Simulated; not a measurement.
# Ti3GeC2: a trial structure relaxed, part 3 of 3

Where does Ti3GeC2 go from the start given, ZrCo3B2 type (P6/mmm, No. 191)?

DFT PBEsol, scalar-relativistic, plane waves, PAW. The steps go on from the part before.

## Step 4: The relaxation (candidate A)

input.yaml reads:

```yaml
crystal:
  lattice:
    - [5.5178140592, 0.0, 0.0]
    - [-2.7589070296, 4.7785671486, 0.0]
    - [0.0, 0.0, 2.9075987511]
  atoms:
    - { symbol: Ti, position: [0.5, 0.0, 0.5] }
    - { symbol: Ti, position: [0.5, 0.5, 0.5] }
    - { symbol: Ti, position: [0.0, 0.5, 0.5] }
    - { symbol: Ge, position: [0.0, 0.0, 0.0] }
    - { symbol: C, position: [0.3333333333, 0.6666666667, 0.0] }
    - { symbol: C, position: [0.6666666667, 0.3333333333, 0.0] }
basis:
  ecutwfc: 420
kpoints:
  mp_grid: { grid: [12, 12, 14] }
hamiltonian:
  xc: pbesol
scf:
  occupations: { method: gaussian, width: 0.1 }
output:
  forces: true
  stress: true
  eigenvalues: true
relax:
  adjacent_minimum: "off"
  f_tol: 0.01
  max_steps: 80
  cell: { stress_tol: 0.05 }
```

Command:

```bash
> dft run input.yaml --threads 1 --pin off --max-ram 2560MiB --backend cpu --events-out ev --progress --plain --runs-dir out
```

Log:

```text
Warning: RAYON_NUM_THREADS=1 ignored (pool sized by the plan → 1); use --threads N
Engine: dft, aarch64-unknown-linux-gnu
Pseudopotentials: kind: paw
Pseudopotential: Ti, paw, valence charge 12, recommended cutoff 420 eV (normal), Ti.paw
Pseudopotential: Ge, paw, valence charge 14, recommended cutoff 420 eV (normal), Ge.paw
Pseudopotential: C, paw, valence charge 4, recommended cutoff 420 eV (normal), C.paw
Functional definition: PBEsol
  exchange = pbesol_x
  correlation = pbesol_c
Crystal: 6 atoms, lattice volume = 76.665 Å³
Basis set: ecut = 420 eV, 1527 PW (Γ), exchange–correlation on 80×80×40 points (8 copies of the dense FFT grid, shifted against one another)
Bands: 35, of which v1, the nominal top of the filled ones, is band 29 counted from 1 (28 counted from 0)
Symmetry: 24 space group operations
Space group: P6/mmm (ITA 191), of the structure as read, at distance tolerance 4.2e-5 Å
k-points: 152 of 2016
Non-local potential: Ti, projectors of the file, l = 0: 3, l = 1: 2, l = 2: 3, l = 3: 1
Non-local potential: Ge, projectors of the file, l = 0: 2, l = 1: 2, l = 2: 3, l = 3: 1
Non-local potential: C, projectors of the file, l = 0: 2, l = 1: 2, l = 2: 1
PAW form: soft (Blöchl's): semilocal exchange-correlation on the pseudo side does not see the compensation charge
PAW frozen core: Ti, regenerated for the run's functional, and the local potential with it (the file was generated under x = pbe(κ = 0.804, μ = 0.2195149727645171), c = pbe(β = 0.06672455060314922))
PAW frozen core: Ge, regenerated for the run's functional, and the local potential with it (the file was generated under x = pbe(κ = 0.804, μ = 0.2195149727645171), c = pbe(β = 0.06672455060314922))
PAW frozen core: C, regenerated for the run's functional, and the local potential with it (the file was generated under x = pbe(κ = 0.804, μ = 0.2195149727645171), c = pbe(β = 0.06672455060314922))
PAW one-centre angular grid: Ti, 590 points (default); XC on 64 Gauss nodes
PAW one-centre angular grid: Ge, 590 points (default); XC on 64 Gauss nodes
PAW one-centre angular grid: C, 110 points (default); XC on 64 Gauss nodes
Initial density: superposition of atomic densities (neutral atoms: chi_scale 0, normalization atom), corrected by the library's trained network
Initial wavefunctions: pseudopotential atomic-orbital guess
Functional: x = pbesol(κ = 0.804, μ = 0.12345679012345678), c = pbesol(β = 0.046)
SCF iter   1: F=—  HF=-12170.573729 eV  |F-HF|=—  |Δ(HF+E_count)|=         —  Δρ=1.35e-2  dr2=1.98e-1  ethr=1.77e-3  ⟨swp⟩=4.5  Hψ=21161  notcnv=0
preconditioner: auto → Kerker (q_TF=auto, 2.604 Å⁻¹)  [metal: Δε(μ)=0.008 eV  Ē_g=11.630 eV  σ=0.100 eV  W_gap=0.04  n_scr=26 (ndim 8)  ℏωp=24.7 eV  f_vac=0.000  D(μ)=4.08/eV (n_scr^D=32)]
SCF iter   2: F=—  HF=-12170.539602 eV  |F-HF|=—  |Δ(HF+E_count)|=   3.41e-2  Δρ=5.49e-3  dr2=3.42e-2  ethr=3.41e-4  ⟨swp⟩=2.0  Hψ=6951  notcnv=0  defer=2
SCF iter   3: F=—  HF=-12170.532183 eV  |F-HF|=—  |Δ(HF+E_count)|=   7.42e-3  Δρ=1.13e-3  dr2=1.57e-3  ethr=5.89e-5  ⟨swp⟩=2.0  Hψ=6806  notcnv=0  defer=3
SCF iter   4: F=—  HF=-12170.531898 eV  |F-HF|=—  |Δ(HF+E_count)|=   2.85e-4  Δρ=3.76e-4  dr2=1.76e-4  ethr=2.70e-6  ⟨swp⟩=2.0  Hψ=6508  notcnv=0  defer=4
SCF iter   5: F=—  HF=-12170.531852 eV  |F-HF|=—  |Δ(HF+E_count)|=   4.58e-5  Δρ=1.00e-4  dr2=9.19e-6  ethr=3.03e-7  ⟨swp⟩=2.0  Hψ=7724  notcnv=0  defer=4
SCF iter   6: F=—  HF=-12170.531839 eV  |F-HF|=—  |Δ(HF+E_count)|=   1.33e-5  Δρ=5.72e-5  dr2=2.53e-6  ethr=1.58e-8  ⟨swp⟩=2.0  Hψ=7602  notcnv=0  defer=40
SCF iter   7: F=—  HF=-12170.531838 eV  |F-HF|=—  |Δ(HF+E_count)|=   5.73e-7  Δρ=1.24e-5  dr2=1.05e-7  ethr=4.36e-9  ⟨swp⟩=2.0  Hψ=7752  notcnv=0  defer=41
SCF iter   8: F=-12170.531838 eV  HF=-12170.531838 eV  |F-HF|=3.14e-9  |Δ(HF+E_count)|=   7.60e-9  Δρ=2.47e-6  dr2=5.43e-9  ethr=1.72e-10  ⟨swp⟩=7.2  Hψ=17561  notcnv=0
the search or the solves at the SCF's close seem to have found levels that the self-consistency loop had missed (the run counts 1). By its estimate they hold under 1e-12 electrons; where the run keeps them, the occupations were computed again with them
SCF 1 converged in 8 iterations: F = -12170.531838 eV  dr2 = 5.43e-9
relax step   1: F+E_penalty+E_count = -12170.53183840 eV  Δ(F+E_penalty+E_count) = +0.000e0 eV  max|allowed force component| = 2.602e-18 eV/Å  Δτ_max = 0.0000 Å  P = -0.080 GPa  Ω = 76.665 Å³  (8 SCF iters, dr2 threshold 1.00e-7 eV, accepted)
Crystal: 6 atoms, lattice volume = 76.614 Å³
Basis set: ecut = 420 eV, 1503 PW (Γ), exchange–correlation on 80×80×40 points (8 copies of the dense FFT grid, shifted against one another)
Initial density: handed on by an earlier stage of this run
Initial wavefunctions: those handed on with the density
iter 1 solved again at ethr=1.34e-7 eV; its pass at ethr=3.10e-3 eV (dr2=7.77e-5 eV) is discarded
SCF iter   1: F=—  HF=-12170.531934 eV  |F-HF|=—  |Δ(HF+E_count)|=         —  Δρ=2.24e-4  dr2=7.83e-5  ethr=1.34e-7  ⟨swp⟩=2.0  Hψ=25750  notcnv=0
preconditioner: auto → Kerker (q_TF=auto, 2.605 Å⁻¹)  [metal: Δε(μ)=0.004 eV  Ē_g=11.656 eV  σ=0.100 eV  W_gap=0.02  n_scr=26 (ndim 8)  ℏωp=24.7 eV  f_vac=0.000  D(μ)=4.14/eV (n_scr^D=32)]
SCF iter   2: F=—  HF=-12170.531923 eV  |F-HF|=—  |Δ(HF+E_count)|=   1.15e-5  Δρ=1.16e-4  dr2=2.59e-5  ethr=1.34e-7  ⟨swp⟩=1.4  Hψ=5420  notcnv=0
SCF iter   3: F=—  HF=-12170.531904 eV  |F-HF|=—  |Δ(HF+E_count)|=   1.89e-5  Δρ=3.38e-5  dr2=2.21e-6  ethr=4.47e-8  ⟨swp⟩=2.1  Hψ=6613  notcnv=0
SCF iter   4: F=—  HF=-12170.531903 eV  |F-HF|=—  |Δ(HF+E_count)|=   6.46e-7  Δρ=1.19e-5  dr2=1.04e-7  ethr=3.81e-9  ⟨swp⟩=2.0  Hψ=7824  notcnv=0
iter 5 did not close the SCF: its close was put off for the readings that it lacked (scf_convergence_deferred on its scf_iter line)
SCF iter   5: F=-12170.531903 eV  HF=-12170.531903 eV  |F-HF|=6.35e-9  |Δ(HF+E_count)|=   4.99e-8  Δρ=5.25e-6  dr2=1.24e-8  ethr=1.80e-10  ⟨swp⟩=2.0  Hψ=7891  notcnv=0
SCF iter   6: F=-12170.531903 eV  HF=-12170.531903 eV  |F-HF|=1.82e-10  |Δ(HF+E_count)|=   2.03e-9  Δρ=9.82e-7  dr2=6.03e-10  ethr=2.14e-11  ⟨swp⟩=2.0  Hψ=17348  notcnv=0
SCF 2 converged in 6 iterations: F = -12170.531903 eV  dr2 = 6.03e-10
relax step   2: F+E_penalty+E_count = -12170.53190316 eV  Δ(F+E_penalty+E_count) = -6.476e-5 eV  max|allowed force component| = 2.120e-18 eV/Å  Δτ_max = 0.0000 Å  P = +0.006 GPa  Ω = 76.614 Å³  energy of the carried Pulay correction = +4.577e-5 eV  (6 SCF iters, dr2 threshold 4.46e-8 eV, accepted)
Crystal: 6 atoms, lattice volume = 76.622 Å³
iter 1 solved again at ethr=1.71e-8 eV; its pass at ethr=3.10e-3 eV (dr2=9.90e-6 eV) is discarded
SCF iter   1: F=—  HF=-12170.531917 eV  |F-HF|=—  |Δ(HF+E_count)|=         —  Δρ=9.13e-5  dr2=1.01e-5  ethr=1.71e-8  ⟨swp⟩=2.0  Hψ=25734  notcnv=0
preconditioner: auto → Kerker (q_TF=auto, 2.605 Å⁻¹)  [metal: Δε(μ)=0.007 eV  Ē_g=11.658 eV  σ=0.100 eV  W_gap=0.04  n_scr=26 (ndim 8)  ℏωp=24.7 eV  f_vac=0.000  D(μ)=4.15/eV (n_scr^D=32)]
SCF iter   2: F=—  HF=-12170.531905 eV  |F-HF|=—  |Δ(HF+E_count)|=   1.12e-5  Δρ=4.18e-5  dr2=2.59e-6  ethr=1.71e-8  ⟨swp⟩=1.8  Hψ=5685  notcnv=0
SCF iter   3: F=—  HF=-12170.531905 eV  |F-HF|=—  |Δ(HF+E_count)|=   6.59e-7  Δρ=1.25e-5  dr2=2.98e-7  ethr=4.46e-9  ⟨swp⟩=2.0  Hψ=6260  notcnv=0
iter 4 did not close the SCF: its close was put off for the readings that it lacked (scf_convergence_deferred on its scf_iter line)
SCF iter   4: F=-12170.531905 eV  HF=-12170.531905 eV  |F-HF|=1.20e-8  |Δ(HF+E_count)|=   7.65e-8  Δρ=3.84e-6  dr2=9.39e-9  ethr=5.14e-10  ⟨swp⟩=2.0  Hψ=7840  notcnv=0
iter 5 did not close the SCF: its close was put off for the readings that it lacked (scf_convergence_deferred on its scf_iter line)
SCF iter   5: F=-12170.531905 eV  HF=-12170.531905 eV  |F-HF|=1.57e-9  |Δ(HF+E_count)|=   4.72e-9  Δρ=1.76e-6  dr2=1.74e-9  ethr=1.62e-11  ⟨swp⟩=2.0  Hψ=7717  notcnv=0
SCF iter   6: F=-12170.531905 eV  HF=-12170.531905 eV  |F-HF|=9.09e-12  |Δ(HF+E_count)|=  4.89e-10  Δρ=4.12e-7  dr2=7.66e-11  ethr=3.00e-12  ⟨swp⟩=2.0  Hψ=16758  notcnv=0
SCF 3 converged in 6 iterations: F = -12170.531905 eV  dr2 = 7.66e-11
relax step   3: F+E_penalty+E_count = -12170.53190470 eV  Δ(F+E_penalty+E_count) = -1.541e-6 eV  max|allowed force component| = 5.782e-18 eV/Å  Δτ_max = 0.0000 Å  P = +0.001 GPa  Ω = 76.622 Å³  energy of the carried Pulay correction = +3.876e-5 eV  (6 SCF iters, dr2 threshold 1.41e-8 eV, accepted)
Initial wavefunctions: pseudopotential atomic-orbital guess (no wavefunctions were taken with the density)
iter 1 solved again at ethr=8.72e-8 eV; its pass at ethr=3.10e-3 eV (dr2=5.06e-5 eV) is discarded
SCF iter   1: F=—  HF=-12170.531878 eV  |F-HF|=—  |Δ(HF+E_count)|=         —  Δρ=1.89e-6  dr2=8.46e-10  ethr=8.72e-8  ⟨swp⟩=3.0  Hψ=32643  notcnv=0
eigensolver tolerance schedule: the retry pair's looser diagonalisation over-reported the residual by 59741.71 of it (diagonalisation noise at an unbounded share of the residual, at the tolerance the schedule requests for it); recorded, not acted on — ethr = c·dr2/N_el stays at c = 1.0e-1
preconditioner: auto → Kerker (q_TF=auto, 2.605 Å⁻¹)  [metal: Δε(μ)=0.007 eV  Ē_g=11.657 eV  σ=0.100 eV  W_gap=0.04  n_scr=26 (ndim 8)  ℏωp=24.7 eV  f_vac=0.000  D(μ)=4.15/eV (n_scr^D=32)]
SCF iter   2: F=—  HF=-12170.531871 eV  |F-HF|=—  |Δ(HF+E_count)|=   7.29e-6  Δρ=9.24e-7  dr2=1.38e-10  ethr=1.46e-12  ⟨swp⟩=3.7  Hψ=11151  notcnv=0
iter 3 did not close the SCF: its close was put off for the readings that it lacked (scf_convergence_deferred on its scf_iter line)
SCF iter   3: F=-12170.531871 eV  HF=-12170.531871 eV  |F-HF|=2.91e-11  |Δ(HF+E_count)|=  1.22e-10  Δρ=4.69e-7  dr2=4.16e-11  ethr=1.00e-12  ⟨swp⟩=1.0  Hψ=5320  notcnv=0
iter 4 did not close the SCF: its close was put off for the readings that it lacked (scf_convergence_deferred on its scf_iter line)
SCF iter   4: F=-12170.531871 eV  HF=-12170.531871 eV  |F-HF|=0.00e0  |Δ(HF+E_count)|=  3.64e-11  Δρ=4.05e-8  dr2=1.63e-12  ethr=1.00e-12  ⟨swp⟩=1.0  Hψ=5320  notcnv=0
iter 5 did not close the SCF: its close was put off for the readings that it lacked (scf_convergence_deferred on its scf_iter line)
SCF iter   5: F=-12170.531871 eV  HF=-12170.531871 eV  |F-HF|=0.00e0  |Δ(HF+E_count)|=    0.00e0  Δρ=2.52e-8  dr2=4.49e-13  ethr=1.00e-12  ⟨swp⟩=1.0  Hψ=5320  notcnv=0
iter 6 did not close the SCF: its close was put off for the readings that it lacked (scf_convergence_deferred on its scf_iter line)
SCF iter   6: F=-12170.531871 eV  HF=-12170.531871 eV  |F-HF|=3.64e-12  |Δ(HF+E_count)|=  3.64e-12  Δρ=6.24e-9  dr2=3.10e-14  ethr=1.00e-12  ⟨swp⟩=1.0  Hψ=5320  notcnv=0
SCF iter   7: F=-12170.531871 eV  HF=-12170.531871 eV  |F-HF|=3.64e-12  |Δ(HF+E_count)|=  3.64e-12  Δρ=1.43e-9  dr2=2.93e-15  ethr=1.00e-12  ⟨swp⟩=1.5  Hψ=11363  notcnv=0
SCF 4 converged in 7 iterations: F = -12170.531871 eV  dr2 = 2.93e-15
relax step   4: F+E_penalty+E_count = -12170.53187068 eV  Δ(F+E_penalty+E_count) = +3.403e-5 eV  max|allowed force component| = 4.626e-18 eV/Å  Δτ_max = 0.0000 Å  P = +0.001 GPa  Ω = 76.622 Å³  stress off target by 2.40e-3 GPa  SCF on the basis re-selected at this cell (its energy is not comparable with the rows above)  (7 SCF iters)
basis re-selected at this cell: Δ(F+E_penalty+E_count) = +3.403e-5 eV, ΔP = -0.001 GPa vs the last step (what re-selecting the basis moved, of the pressure what is left beyond the Pulay correction that the steps carried, after the strain that the cell walked since its last selection, with what the two solves' SCF thresholds leave and, on support functions, any second-order correction that the steps lacked; it is no measure of the basis error at this ecutwfc). This SCF's stress stands 2.40e-3 GPa from its target on what of the cell is left free (relax.cell.stress_tol is 5.00e-2 GPa) and its largest allowed force component is 4.63e-18 eV/Å (relax.f_tol is 1.00e-2 eV/Å): within both
SCF converged after 7 iterations
Free energy (F): -12170.531871 eV
Harris-Foulkes:  -12170.531871 eV  (|F-HF|=3.64e-12)
Internal energy: -12170.511137 eV  (E = F + TS)
E sigma→0 (E₀):  -12170.521504 eV
Entropy (-TS):   -0.020734 eV (-3.456 meV/atom)
Fermi energy:    13.697107 eV
--- Per-component energies (eV) ---
  E_band       = -485.889169
  E_kinetic    = 1111.001187
  E_local      = -4561.060413  (includes V_loc(G=0)·N_el)
  E_nonlocal   = 496.496796
  E_hartree    = 1926.247130
  E_xc         = -464.700447
  E_vxc        = -553.486360  (∫ρ·V_xc dr)
  E_paw        = -5233.194850  (= ΣΔE_a)
  E_vpaw       = -831.335280  (= ΣTr[D̂ρ^β])
  E_aug_tail   = 0.000641  (compensation charges beyond the density's cutoff)
  E_ewald      = -5446.679472
  E_core_change = 1.378290  (= ΣΔE_core)
  E_smearing   = -0.020734  (= −TS)
  E_closure    = 0.000000  (closes the sum)
  Σ components = -12170.531871   (vs F -12170.531871, Δ=0.00e0)
--- Forces (eV/Å), atoms counted from 1 ---
  atom   1  Ti     0.00000000     0.00000000     0.00000000
  atom   2  Ti    -0.00000000     0.00000000     0.00000000
  atom   3  Ti    -0.00000000     0.00000000     0.00000000
  atom   4  Ge    -0.00000000    -0.00000000     0.00000000
  atom   5  C      0.00000000     0.00000000     0.00000000
  atom   6  C     -0.00000000    -0.00000000     0.00000000
  max |Σ_I F_I| component: 5.78e-19 eV/Å
--- Stress (GPa, compression-positive) ---
       -0.000182       0.000000       0.000000
        0.000000      -0.000182       0.000000
        0.000000       0.000000       0.002404
  P = ⅓ Tr σ = 0.0007 GPa (0.007 kbar)
--- Band table (eV; the first three rows and the last of 152) ---
  k-point 0: bands = ["-42.8084", "-42.6849", "-42.6849", "-19.6609", "-19.4177", "-19.4177", "-19.0414", "-18.9553", "-18.8423", "-18.8423", "-18.7936", "-18.7936", "-10.8795", "-10.8242", "-10.8242", "-10.7997", "-10.7997", "1.4179", "4.4493", "4.6009", "8.7604", "8.7604", "10.1408", "10.1408", "10.4281", "11.9988", "12.9035", "12.9035", "14.4335", "15.1224", "15.1224", "15.2638", "15.2638", "15.2858", "15.5265"]
  k-point 1: bands = ["-42.8061", "-42.6827", "-42.6827", "-19.6563", "-19.4149", "-19.4149", "-19.0398", "-18.9785", "-18.8621", "-18.8621", "-18.7914", "-18.7914", "-10.8738", "-10.8239", "-10.8239", "-10.8017", "-10.8017", "1.5088", "4.5261", "4.5332", "8.8681", "8.8681", "10.1028", "10.1028", "10.4875", "11.7820", "12.9496", "12.9496", "14.5152", "14.6592", "14.6592", "15.2497", "15.5499", "15.5499", "15.5546"]
  k-point 2: bands = ["-42.7995", "-42.6767", "-42.6767", "-19.6431", "-19.4072", "-19.4072", "-19.0430", "-19.0353", "-18.9174", "-18.9174", "-18.7852", "-18.7852", "-10.8577", "-10.8232", "-10.8232", "-10.8073", "-10.8073", "1.7752", "4.3246", "4.7841", "9.1815", "9.1815", "9.9855", "9.9855", "10.6462", "11.1917", "13.0757", "13.0757", "14.2058", "14.2058", "14.6315", "15.1411", "15.6334", "15.6334", "15.6374"]
  k-point 151: bands = ["-42.7012", "-42.7012", "-42.6411", "-19.3213", "-19.3213", "-19.2965", "-19.2741", "-19.2741", "-19.2332", "-19.0781", "-19.0781", "-18.8198", "-10.8417", "-10.8417", "-10.8191", "-10.8191", "-10.7644", "3.8712", "3.8712", "6.4174", "9.1594", "9.1594", "9.8096", "10.2114", "10.2114", "10.8743", "12.1606", "13.5264", "13.5264", "13.6580", "14.7142", "14.7142", "15.4127", "15.4127", "15.6993"]
--- Relaxed structure (3 steps of the walk, 3 accepted, 1 SCFs on fresh bases) ---
  F+E_penalty+E_count = -12170.53187068 eV   max|allowed force component| = 4.626e-18 eV/Å   (the final SCF, on the basis selected at the relaxed cell)
  cell:  # Å, volume = 76.6218 Å³
    - [5.515579153473969, 0.0, 0.0]
    - [-2.7577895767369847, 4.776631663492327, 0.0]
    - [0.0, 0.0, 2.908300721072235]
  atoms:
    - { symbol: Ti, position: [0.5, -1.2804758701060035e-35, 0.49999999999999994] }
    - { symbol: Ti, position: [0.5, 0.5, 0.49999999999999994] }
    - { symbol: Ti, position: [0.0, 0.5, 0.49999999999999994] }
    - { symbol: Ge, position: [4.1250146609162496e-36, -1.3644415009326268e-35, 0.0] }
    - { symbol: C, position: [0.3333333333333333, 0.6666666666666667, 0.0] }
    - { symbol: C, position: [0.6666666666666667, 0.3333333333333333, 0.0] }
```

It took 89 s on 1 thread of Arm Neoverse V2, shared host; peak memory 0.59 GiB.

The steps of the relaxation:

| step | energy from step 1 (eV/cell) | largest force component (eV/Å) | pressure (GPa) | volume (Å³) |
| --- | --- | --- | --- | --- |
| 1 | 0.0000 | 0.0000 | -0.08 | 76.67 |
| 2 | -0.0001 | 0.0000 | 0.01 | 76.61 |
| 3 | -0.0001 | 0.0000 | 0.00 | 76.62 |
| 4 | 0.0000 | 0.0000 | 0.00 | 76.62 |

Step 1 is the start. Step 4 repeats the geometry before it on a plane-wave basis chosen anew for that cell, so its energy need not be comparable with the rows above.

|  | before | after | change |
| --- | --- | --- | --- |
| a (Å) | 5.518 | 5.516 | 0.0 % |
| b (Å) | 5.518 | 5.516 | 0.0 % |
| c (Å) | 2.908 | 2.908 | 0.0 % |
| volume (Å³/atom) | 12.78 | 12.77 | -0.1 % |
| shortest distance (Å) | 2.157 | 2.156 | 0.0 % |
| space group (0.01 Å) | P6/mmm | P6/mmm | same |

The run keeps the 24 symmetry operations of the start, so it could not have lowered the symmetry.

## Step 5: Changing settings: ecutrho_ratio 12

Edit input.yaml of step 4 so:

```diff
@@ -2,5 +2,5 @@
   lattice:
-    - [5.5178140592, 0.0, 0.0]
-    - [-2.7589070296, 4.7785671486, 0.0]
-    - [0.0, 0.0, 2.9075987511]
+    - [5.5155791535, 0.0, 0.0]
+    - [-2.7577895767, 4.7766316635, 0.0]
+    - [0.0, 0.0, 2.9083007211]
   atoms:
@@ -14,2 +14,3 @@
   ecutwfc: 420
+  ecutrho_ratio: 12
 kpoints:
@@ -22,8 +23,3 @@
   forces: true
+  eigenvalues: true
   stress: true
-  eigenvalues: true
-relax:
-  adjacent_minimum: "off"
-  f_tol: 0.01
-  max_steps: 80
-  cell: { stress_tol: 0.05 }
```

Command:

```bash
> dft run input.yaml --threads 1 --pin off --max-ram 2560MiB --backend cpu --events-out ev --progress --plain --runs-dir out
```

Log, shortened:

```text
Warning: RAYON_NUM_THREADS=1 ignored (pool sized by the plan → 1); use --threads N
[...]
[... 5 set-up lines as earlier in the session ...]
[...]
Crystal: 6 atoms, lattice volume = 76.622 Å³
[...]
  atom   3  Ti     0.00000000     0.00000000     0.00000000
  atom   4  Ge     0.00000000     0.00000000     0.00000000
  atom   5  C     -0.00000000     0.00000000     0.00000000
  atom   6  C      0.00000000     0.00000000     0.00000000
[...]
--- Stress (GPa, compression-positive) ---
       -0.000032      -0.000000       0.000000
       -0.000000      -0.000032       0.000000
        0.000000       0.000000       0.002118
  P = ⅓ Tr σ = 0.0007 GPa (0.007 kbar)
--- Band table (eV; the first three rows and the last of 152) ---
[...]
```

It took 21 s on 1 thread of Arm Neoverse V2, shared host; peak memory 0.71 GiB.

| run | ending | energy change | pressure (GPa) | gap (eV) | force (eV/Å) | cycles | time |
| --- | --- | --- | --- | --- | --- | --- | --- |
| step 4 | converged | 0 | 0.0 | 0.00 | 0.00 | - | 89 s |
| variant | converged | 0.0 meV/atom | 0.0 | 0.00 | 0.00 | 8 | 21 s |

Changing the numerical grids leaves the energy as it was (0.0 meV/atom).

## Step 6: Ranking

The summary covers parts 1 to 3.

Formation energies count from the elements, computed with the same settings in runs not shown here.

Rows marked E are candidates relaxed earlier by the same steps.

```
candidate                                                                start  space group at the end  atoms  volume (Å³/atom)  energy above the lowest (meV/atom)  gap on the mesh (eV)  formation energy (eV/atom)
       E1  structure listed in a database for this formula (P6_3/mmc, No. 194)                P6_3/mmc     12             12.00                                 0.0                  0.00                      -0.940
        A                                       ZrCo3B2 type (P6/mmm, No. 191)                  P6/mmm      6             12.77                               613.6                  0.00                      -0.326
```

What this shows: The lowest is E1, in P6_3/mmc; A follows 614 meV/atom higher. The ranking holds among these candidates alone. With -0.94 eV/atom the lowest lies under the elements, which doesn't yet make it stable against other compounds of them.
